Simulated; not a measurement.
# An interface of W on Si

Aim: for Si, strain W to the base's plane, then build the interface, and read its line-up and energy.

Method: DFT PBE, scalar-relativistic, plane waves, PAW.

1 further run of the same task is left out (set aside as unsound or not needed).

## 1. Starting point

It takes space group Fd-3m (No. 227, cubic). The conventional cell has a = 5.470 Å, b = 5.470 Å, c = 5.470 Å, α = 90.00°, β = 90.00°, γ = 90.00°. Around Si (site symmetry -43m) lie 4 Si at 2.37 Å.

Coordinates:

```cif
data_structure
_symmetry_space_group_name_H-M 'Fd-3m:1'
_symmetry_Int_Tables_number 227
_cell_length_a 5.4701
_cell_length_b 5.4701
_cell_length_c 5.4701
_cell_angle_alpha 90.000
_cell_angle_beta 90.000
_cell_angle_gamma 90.000
_cell_volume 163.68
loop_
_atom_site_label
_atom_site_type_symbol
_atom_site_symmetry_multiplicity
_atom_site_Wyckoff_symbol
_atom_site_fract_x
_atom_site_fract_y
_atom_site_fract_z
_atom_site_occupancy
Si1 Si 8 a 0.25000 0.25000 0.25000 1
```

It goes back to an entry of the Materials Project.

It is the result of an earlier relaxation at this level (volume 20.46 Å³/atom; gap on the mesh: 0.65 eV).

## 2. W strained to the base's plane

The (111) plane of W is fitted to the (111) plane of Si, a strain of -0.8 % along x and -0.8 % along y; the third vector and the atoms relax.

input.yaml

```yaml
crystal:
  lattice:
    - [7.7358807789, 0.0, 0.0]
    - [-3.8679403894, 6.6994692751, 0.0]
    - [-2.5786269263, 0.0, 0.9278932998]
  atoms:
    - { symbol: W, position: [0.3333333333, 0.6666666667, 0.0] }
    - { symbol: W, position: [0.0, 0.0, 0.0] }
    - { symbol: W, position: [0.6666666667, 0.3333333333, 0.0] }
basis:
  ecutwfc: 420
kpoints:
  mp_grid: { grid: [6, 6, 36] }
hamiltonian:
  xc: pbe
scf:
  occupations: { method: gaussian, width: 0.1 }
output:
  forces: true
  stress: true
  eigenvalues: true
relax:
  adjacent_minimum: "off"
  f_tol: 0.01
  max_steps: 50
  cell: { fix: [a, b, gamma], stress_tol: 0.1 }
```

Started as:

```console
dft run input.yaml --threads 8 --pin off --max-ram 20480MiB --backend cpu --events-out ev --progress --plain --runs-dir out
```

Output:

```text
Warning: RAYON_NUM_THREADS=8 ignored (pool sized by the plan → 8); use --threads N
basis.fft_grid_basis auto: the FFT boxes are laid along the combinations [[1, 0, 3], [1, 1, 1], [0, 0, 1]] of the cell's own vectors, 2.784, 6.885 and 2.740 Å long. The dense box has 25×48×20 points. Along the cell's own vectors, as sized, it would have 54×54×20, 2.43 times as many. Of the 12 symmetry operations that the crystal satisfies within crystal.symmetry.tolerance (time reversal apart; of a slab, those that keep its plane) the dense box along the cell's own vectors carries 12, and the one as laid loses 10 of those. basis.fft_grid_basis: typed keeps the cell's own vectors: state it where this run's energies or levels are differenced outside the engine with another run's, or held beside a run that keeps those vectors.
Engine: dft, aarch64-unknown-linux-gnu
Pseudopotentials: kind: paw
Pseudopotential: W, paw, valence charge 14, recommended cutoff 420 eV (normal), W.paw
Functional definition: PBE
  parameter kappa = 0.804
  parameter beta = 0.06672455060314922
  exchange = pbe_x(kappa = kappa, mu = beta*pi^2/3)
  correlation = pbe_c(beta = beta)
Crystal: 3 atoms, lattice volume = 48.089 Å³
Basis set: ecut = 420 eV, 949 PW (Γ), FFT grids on a1+3a3, a1+a2+a3, a3, exchange–correlation on 50×96×40 points (8 copies of the dense FFT grid, shifted against one another)
Bands: 26, of which v1, the nominal top of the filled ones, is band 21 counted from 1 (20 counted from 0)
Symmetry: 12 space group operations
Space group: R-3m (ITA 166), of the structure as read, at distance tolerance 3.6e-5 Å
k-points: 383 of 1296
Non-local potential: W, projectors of the file, l = 0: 3, l = 1: 2, l = 2: 2, l = 3: 1
PAW form: soft (Blöchl's): semilocal exchange-correlation on the pseudo side does not see the compensation charge
PAW one-centre angular grid: W, 590 points (default); XC on 64 Gauss nodes
Initial density: superposition of atomic densities (neutral atoms: chi_scale 0, normalization atom), corrected by the library's trained network
Initial wavefunctions: pseudopotential atomic-orbital guess
Functional: x = pbe(κ = 0.804, μ = 0.2195149727645171), c = pbe(β = 0.06672455060314922)
SCF iter   1: F=—  HF=-31154.459716 eV  |F-HF|=—  |Δ(HF+E_count)|=         —  Δρ=1.88e-3  dr2=7.06e-4  ethr=1.77e-3  ⟨swp⟩=4.9  Hψ=40477  notcnv=0
preconditioner: auto → Kerker (q_TF=auto, 2.667 Å⁻¹)  [metal: Δε(μ)=0.017 eV  Ē_g=5.424 eV  σ=0.100 eV  W_gap=0.09  n_scr=12 (ndim 8)  ℏωp=22.7 eV  f_vac=0.000  D(μ)=1.79/eV (n_scr^D=12)]
SCF iter   2: F=—  HF=-31154.459954 eV  |F-HF|=—  |Δ(HF+E_count)|=   2.38e-4  Δρ=1.07e-3  dr2=2.34e-4  ethr=1.68e-6  ⟨swp⟩=2.2  Hψ=20685  notcnv=0
SCF iter   3: F=—  HF=-31154.460015 eV  |F-HF|=—  |Δ(HF+E_count)|=   6.11e-5  Δρ=1.11e-4  dr2=2.24e-6  ethr=5.58e-7  ⟨swp⟩=2.0  Hψ=16351  notcnv=0
SCF iter   4: F=—  HF=-31154.460000 eV  |F-HF|=—  |Δ(HF+E_count)|=   1.57e-5  Δρ=2.60e-5  dr2=1.69e-7  ethr=5.33e-9  ⟨swp⟩=2.8  Hψ=17958  notcnv=0
iter 5 did not close the SCF: its close was put off for the readings that it lacked (scf_convergence_deferred on its scf_iter line)
SCF iter   5: F=-31154.460000 eV  HF=-31154.460000 eV  |F-HF|=1.20e-10  |Δ(HF+E_count)|=   3.26e-8  Δρ=3.81e-6  dr2=3.97e-9  ethr=4.01e-10  ⟨swp⟩=1.6  Hψ=12123  notcnv=0
SCF iter   6: F=-31154.460000 eV  HF=-31154.460000 eV  |F-HF|=1.09e-11  |Δ(HF+E_count)|=  3.82e-10  Δρ=3.62e-7  dr2=2.59e-11  ethr=9.44e-12  ⟨swp⟩=3.3  Hψ=30906  notcnv=0
SCF 1 converged in 6 iterations: F = -31154.460000 eV  dr2 = 2.59e-11
relax step   1: F+E_penalty+E_count = -31154.45999962 eV  Δ(F+E_penalty+E_count) = +0.000e0 eV  max|allowed force component| = 6.558e-27 eV/Å  Δτ_max = 0.0000 Å  P = +2.060 GPa  Ω = 48.089 Å³  fix = [a, b, gamma]  reactions: a +3.066, b +4.599 GPa; gamma -0.885 GPa/rad  (6 SCF iters, dr2 threshold 1.00e-7 eV, accepted)
Crystal: 3 atoms, lattice volume = 47.658 Å³
Basis set: ecut = 420 eV, 933 PW (Γ), FFT grids on a1+3a3, a1+a2+a3, a3, exchange–correlation on 50×96×40 points (8 copies of the dense FFT grid, shifted against one another)
Initial density: handed on by an earlier stage of this run
Initial wavefunctions: those handed on with the density
iter 1 solved again at ethr=1.29e-6 eV; its pass at ethr=3.10e-3 eV (dr2=5.44e-4 eV) is discarded
SCF iter   1: F=—  HF=-31154.458851 eV  |F-HF|=—  |Δ(HF+E_count)|=         —  Δρ=1.47e-3  dr2=6.79e-4  ethr=1.29e-6  ⟨swp⟩=2.6  Hψ=56031  notcnv=0
preconditioner: auto → Kerker (q_TF=auto, 2.671 Å⁻¹)  [metal: Δε(μ)=0.007 eV  Ē_g=5.476 eV  σ=0.100 eV  W_gap=0.04  n_scr=12 (ndim 8)  ℏωp=22.8 eV  f_vac=0.000  D(μ)=1.63/eV (n_scr^D=12)]
SCF iter   2: F=—  HF=-31154.458724 eV  |F-HF|=—  |Δ(HF+E_count)|=   1.27e-4  Δρ=8.59e-4  dr2=2.41e-4  ethr=1.29e-6  ⟨swp⟩=1.0  Hψ=9962  notcnv=0
SCF iter   3: F=—  HF=-31154.458642 eV  |F-HF|=—  |Δ(HF+E_count)|=   8.18e-5  Δρ=7.23e-5  dr2=1.16e-6  ethr=5.74e-7  ⟨swp⟩=2.3  Hψ=13712  notcnv=0
SCF iter   4: F=-31154.458643 eV  HF=-31154.458643 eV  |F-HF|=5.94e-9  |Δ(HF+E_count)|=   1.49e-7  Δρ=9.70e-6  dr2=1.45e-8  ethr=7.14e-10  ⟨swp⟩=6.0  Hψ=40149  notcnv=0
SCF 2 converged in 4 iterations: F = -31154.458643 eV  dr2 = 1.45e-8
relax step   2: F+E_penalty+E_count = -31154.45864257 eV  Δ(F+E_penalty+E_count) = +1.357e-3 eV  max|allowed force component| = 1.021e-27 eV/Å  Δτ_max = 0.0000 Å  P = +4.854 GPa  Ω = 47.658 Å³  energy of the carried Pulay correction = +2.021e-4 eV  fix = [a, b, gamma]  (4 SCF iters, dr2 threshold 3.00e-7 eV, rejected (line search))
Crystal: 3 atoms, lattice volume = 47.938 Å³
Basis set: ecut = 420 eV, 941 PW (Γ), FFT grids on a1+3a3, a1+a2+a3, a3, exchange–correlation on 50×96×40 points (8 copies of the dense FFT grid, shifted against one another)
iter 1 solved again at ethr=4.73e-7 eV; its pass at ethr=3.10e-3 eV (dr2=1.99e-4 eV) is discarded
SCF iter   1: F=—  HF=-31154.460897 eV  |F-HF|=—  |Δ(HF+E_count)|=         —  Δρ=9.49e-4  dr2=2.85e-4  ethr=4.73e-7  ⟨swp⟩=2.7  Hψ=54570  notcnv=0
preconditioner: auto → Kerker (q_TF=auto, 2.669 Å⁻¹)  [metal: Δε(μ)=0.007 eV  Ē_g=5.445 eV  σ=0.100 eV  W_gap=0.04  n_scr=12 (ndim 8)  ℏωp=22.8 eV  f_vac=0.000  D(μ)=1.74/eV (n_scr^D=12)]
SCF iter   2: F=—  HF=-31154.460844 eV  |F-HF|=—  |Δ(HF+E_count)|=   5.27e-5  Δρ=5.49e-4  dr2=9.89e-5  ethr=4.73e-7  ⟨swp⟩=1.0  Hψ=9975  notcnv=0
SCF iter   3: F=—  HF=-31154.460807 eV  |F-HF|=—  |Δ(HF+E_count)|=   3.71e-5  Δρ=4.70e-5  dr2=5.72e-7  ethr=2.36e-7  ⟨swp⟩=2.3  Hψ=13554  notcnv=0
SCF iter   4: F=—  HF=-31154.460807 eV  |F-HF|=—  |Δ(HF+E_count)|=   1.87e-7  Δρ=7.60e-6  dr2=8.36e-9  ethr=1.36e-9  ⟨swp⟩=2.4  Hψ=16963  notcnv=0
SCF iter   5: F=—  HF=-31154.460807 eV  |F-HF|=—  |Δ(HF+E_count)|=   2.70e-9  Δρ=7.91e-7  dr2=1.27e-10  ethr=1.99e-11  ⟨swp⟩=2.3  Hψ=15697  notcnv=0
SCF iter   6: F=-31154.460807 eV  HF=-31154.460807 eV  |F-HF|=7.28e-12  |Δ(HF+E_count)|=  7.28e-11  Δρ=1.07e-7  dr2=2.18e-12  ethr=1.00e-12  ⟨swp⟩=4.1  Hψ=30788  notcnv=0
the search or the solves at the SCF's close seem to have found levels that the self-consistency loop had missed (the run counts 1). By its estimate they hold under 1e-12 electrons; where the run keeps them, the occupations were computed again with them
SCF 3 converged in 6 iterations: F = -31154.460807 eV  dr2 = 2.18e-12
relax step   3: F+E_penalty+E_count = -31154.46080724 eV  Δ(F+E_penalty+E_count) = -8.076e-4 eV  max|allowed force component| = 1.560e-27 eV/Å  Δτ_max = 0.0000 Å  P = +3.027 GPa  Ω = 47.938 Å³  energy of the carried Pulay correction = +7.095e-5 eV  fix = [a, b, gamma]  reactions: a +3.656, b +5.484 GPa; gamma -1.055 GPa/rad  (6 SCF iters, accepted)
Initial wavefunctions: pseudopotential atomic-orbital guess (no wavefunctions were taken with the density)
iter 1 solved again at ethr=7.07e-9 eV; its pass at ethr=3.10e-3 eV (dr2=2.97e-6 eV) is discarded
SCF iter   1: F=—  HF=-31154.460748 eV  |F-HF|=—  |Δ(HF+E_count)|=         —  Δρ=1.07e-5  dr2=7.49e-9  ethr=7.07e-9  ⟨swp⟩=4.0  Hψ=70292  notcnv=0
preconditioner: auto → Kerker (q_TF=auto, 2.669 Å⁻¹)  [metal: Δε(μ)=0.033 eV  Ē_g=5.444 eV  σ=0.100 eV  W_gap=0.18  n_scr=12 (ndim 8)  ℏωp=22.8 eV  f_vac=0.000  D(μ)=1.73/eV (n_scr^D=12)]
SCF iter   2: F=—  HF=-31154.460740 eV  |F-HF|=—  |Δ(HF+E_count)|=   8.05e-6  Δρ=5.62e-6  dr2=2.05e-9  ethr=1.78e-11  ⟨swp⟩=2.3  Hψ=16672  notcnv=0
SCF iter   3: F=-31154.460740 eV  HF=-31154.460740 eV  |F-HF|=1.09e-11  |Δ(HF+E_count)|=   1.03e-9  Δρ=3.58e-7  dr2=1.21e-11  ethr=1.00e-12  ⟨swp⟩=4.2  Hψ=43897  notcnv=0
SCF 4 converged in 3 iterations: F = -31154.460740 eV  dr2 = 1.21e-11
relax step   4: F+E_penalty+E_count = -31154.46073957 eV  Δ(F+E_penalty+E_count) = +6.767e-5 eV  max|allowed force component| = 1.975e-27 eV/Å  Δτ_max = 0.0000 Å  P = +3.027 GPa  Ω = 47.938 Å³  fix = [a, b, gamma]  reactions: a +3.656, b +5.485 GPa; gamma -1.056 GPa/rad  stress off target by 6.11e-2 GPa on what of the cell is left free  SCF on the basis re-selected at this cell (its energy is not comparable with the rows above)  (3 SCF iters)
basis re-selected at this cell: Δ(F+E_penalty+E_count) = +6.767e-5 eV, ΔP = +0.000 GPa vs the last step (what re-selecting the basis moved, of the pressure what is left beyond the Pulay correction that the steps carried, after the strain that the cell walked since its last selection, with what the two solves' SCF thresholds leave and, on support functions, any second-order correction that the steps lacked; it is no measure of the basis error at this ecutwfc). This SCF's stress stands 6.11e-2 GPa from its target on what of the cell is left free (relax.cell.stress_tol is 1.00e-1 GPa) and its largest allowed force component is 1.97e-27 eV/Å (relax.f_tol is 1.00e-2 eV/Å): within both
SCF converged after 3 iterations
Free energy (F): -31154.460740 eV
Harris-Foulkes:  -31154.460740 eV  (|F-HF|=1.09e-11)
Internal energy: -31154.452070 eV  (E = F + TS)
E sigma→0 (E₀):  -31154.456405 eV
Entropy (-TS):   -0.008670 eV (-2.890 meV/atom)
Fermi energy:    22.424687 eV
--- Per-component energies (eV) ---
  E_band       = -252.425328
  E_kinetic    = 1350.000933
  E_local      = -1812.606773  (includes V_loc(G=0)·N_el)
  E_nonlocal   = 0.930423
  E_hartree    = 650.298774
  E_xc         = -801.011171
  E_vxc        = -716.618906  (∫ρ·V_xc dr)
  E_paw        = -25687.292832  (= ΣΔE_a)
  E_vpaw       = -374.728441  (= ΣTr[D̂ρ^β])
  E_aug_tail   = -0.000178  (compensation charges beyond the density's cutoff)
  E_ewald      = -4854.771246
  E_smearing   = -0.008670  (= −TS)
  E_closure    = 0.000000  (closes the sum)
  Σ components = -31154.460740   (vs F -31154.460740, Δ=0.00e0)
--- Forces (eV/Å), atoms counted from 1 ---
  atom   1  W      0.00000000     0.00000000     0.00000000
  atom   2  W      0.00000000     0.00000000     0.00000000
  atom   3  W      0.00000000     0.00000000     0.00000000
  max |Σ_I F_I| component: 2.96e-27 eV/Å
--- Stress (GPa, compression-positive) ---
        4.570611       0.000000       0.000002
        0.000000       4.570609       0.000000
        0.000002       0.000000      -0.061099
  P = ⅓ Tr σ = 3.0267 GPa (30.267 kbar)
--- Band table (eV; the first three rows and the last of 383) ---
  k-point 0: bands = ["-51.6977", "-51.5967", "-51.5967", "-16.2780", "-16.2780", "-15.6333", "-15.6333", "-15.3330", "-15.3215", "-15.3215", "-15.2970", "-15.2970", "12.8331", "16.0697", "16.0697", "19.3989", "19.3989", "20.9901", "20.9901", "21.1016", "21.1016", "21.3683", "24.3404", "24.3404", "24.6569", "24.6569"]
  k-point 1: bands = ["-51.6923", "-51.5934", "-51.5934", "-16.2732", "-16.2732", "-15.6513", "-15.6513", "-15.3949", "-15.3514", "-15.3514", "-15.3045", "-15.3045", "13.0499", "16.2716", "16.2716", "19.4952", "19.4952", "20.7250", "20.7250", "20.9964", "20.9964", "21.6106", "23.9942", "23.9942", "24.5768", "24.5768"]
  k-point 2: bands = ["-51.6770", "-51.5841", "-51.5841", "-16.2672", "-16.2672", "-15.7097", "-15.7097", "-15.5623", "-15.4147", "-15.4147", "-15.3277", "-15.3277", "13.6670", "16.7936", "16.7936", "19.5545", "19.5545", "20.3769", "20.3769", "20.6796", "20.6796", "22.3385", "23.4750", "23.4750", "24.4588", "24.4588"]
  k-point 382: bands = ["-51.5833", "-51.5793", "-51.5616", "-16.4784", "-16.4021", "-16.2978", "-15.9718", "-15.6815", "-15.6801", "-15.4625", "-15.3429", "-15.3140", "16.2368", "16.3979", "17.8397", "19.0136", "19.1991", "19.3179", "20.3183", "21.3084", "22.0368", "24.3409", "24.6011", "24.7997", "25.5578", "25.6008"]
--- Relaxed structure (3 steps of the walk, 2 accepted, 1 SCFs on fresh bases) ---
  F+E_penalty+E_count = -31154.46073957 eV   max|allowed force component| = 1.975e-27 eV/Å   (the final SCF, on the basis selected at the relaxed cell)
  cell:  # Å, volume = 47.9375 Å³
    - [7.7358807789, -2.886755506064123e-11, -4.021315307932619e-8]
    - [-3.867940389425, 6.699469275114434, 2.0106576546704042e-8]
    - [-2.5786269311234347, 9.62251934673548e-12, 0.9249654047457275]
  atoms:
    - { symbol: W, position: [0.33333333333333326, 0.6666666666666665, -2.5242839146332074e-25] }
    - { symbol: W, position: [0.0, 0.0, 0.0] }
    - { symbol: W, position: [0.6666666666666665, 0.3333333333333332, -3.308722450212111e-24] }
```

It took 27 s on 8 threads of Arm Neoverse N1, shared host; peak memory 0.7 GiB.

Relaxation path:

| step | energy from step 1 (eV/cell) | largest force component (eV/Å) | pressure (GPa) | volume (Å³) |
| --- | --- | --- | --- | --- |
| 1 | 0.0000 | 0.0000 | 2.06 | 48.09 |
| 2 | 0.0014 | 0.0000 | 4.85 | 47.66 |
| 3 | -0.0008 | 0.0000 | 3.03 | 47.94 |
| 4 | -0.0007 | 0.0000 | 3.03 | 47.94 |

Step 1 is the start. Step 4 repeats the geometry before it on a plane-wave basis chosen anew for that cell, so its energy need not be comparable with the rows above. Step 2 was tried and not accepted.

|  | before | after | change |
| --- | --- | --- | --- |
| a (Å) | 7.736 | 7.736 | 0.0 % |
| b (Å) | 7.736 | 7.736 | 0.0 % |
| c (Å) | 2.740 | 2.740 | 0.0 % |
| α (°) | 61.94 | 61.92 | 0.0 % |
| β (°) | 160.21 | 160.27 | 0.0 % |
| volume (Å³/atom) | 16.03 | 15.98 | -0.3 % |
| shortest distance (Å) | 2.740 | 2.740 | 0.0 % |
| space group (0.01 Å) | R-3m | R-3m | same |

The run keeps the 12 symmetry operations of the start, so it could not have lowered the symmetry.

The pressure that remains comes from the held plane.

## 3. Single point of the strained film

input.yaml

```yaml
crystal:
  lattice:
    - [7.7358807789, 0.0, -4.02e-08]
    - [-3.8679403894, 6.6994692751, 2.01e-08]
    - [-2.5786269311, 0.0, 0.9249654047]
  atoms:
    - { symbol: W, position: [0.3333333333, 0.6666666667, 0.0] }
    - { symbol: W, position: [0.0, 0.0, 0.0] }
    - { symbol: W, position: [0.6666666667, 0.3333333333, 0.0] }
basis:
  ecutwfc: 420
kpoints:
  mp_grid: { grid: [6, 6, 36] }
hamiltonian:
  xc: pbe
scf:
  occupations: { method: gaussian, width: 0.1 }
output:
  forces: true
  stress: true
  eigenvalues: true
```

Started as:

```console
dft run input.yaml --threads 8 --pin off --max-ram 20480MiB --backend cpu --events-out ev --progress --plain --runs-dir out
```

Output, shortened:

```text
Warning: RAYON_NUM_THREADS=8 ignored (pool sized by the plan → 8); use --threads N
[...]
Pseudopotentials: kind: paw
Pseudopotential: W, paw, valence charge 14, recommended cutoff 420 eV (normal), W.paw
Functional definition: PBE
[...]
Crystal: 3 atoms, lattice volume = 47.938 Å³
Basis set: ecut = 420 eV, 941 PW (Γ), FFT grids on a1+3a3, a1+a2+a3, a3, exchange–correlation on 50×96×40 points (8 copies of the dense FFT grid, shifted against one another)
[...]
Fermi energy:    22.424687 eV
[...]
--- Forces (eV/Å), atoms counted from 1 ---
  atom   1  W      0.00000000     0.00000000     0.00000000
  atom   2  W      0.00000000     0.00000000     0.00000000
  atom   3  W      0.00000000    -0.00000000     0.00000000
[...]
--- Stress (GPa, compression-positive) ---
        4.570635       0.000000       0.000002
        0.000000       4.570637       0.000000
        0.000002       0.000000      -0.061145
  P = ⅓ Tr σ = 3.0267 GPa (30.267 kbar)
--- Band table (eV; the first three rows and the last of 383) ---
[... band rows left out ...]
[...]
```

Wall time 6.1 s (8 threads of Arm Neoverse N1, shared host); peak memory 0.64 GiB.

## 4. Building the stack

21 atoms of W (111) lie on 24 atoms of Si (111), repeated as a superlattice. The planes that meet are Si and W at one interface, Si and W at the other. The film is shifted by (0, 0) of the plane's vectors.

The stack as built. Its planes from the bottom up:

```
plane  atoms per cell  height over the lowest (Å)
    1             Si4                        0.00
    2             Si4                        0.79
    3             Si4                        3.16
    4             Si4                        3.95
    5             Si4                        6.32
    6             Si4                        7.11
    7              W3                        9.90
    8              W3                       10.82
    9              W3                       11.75
   10              W3                       12.67
   11              W3                       13.60
   12              W3                       14.52
   13              W3                       15.45
```

(Continued in part 2 of 3.)
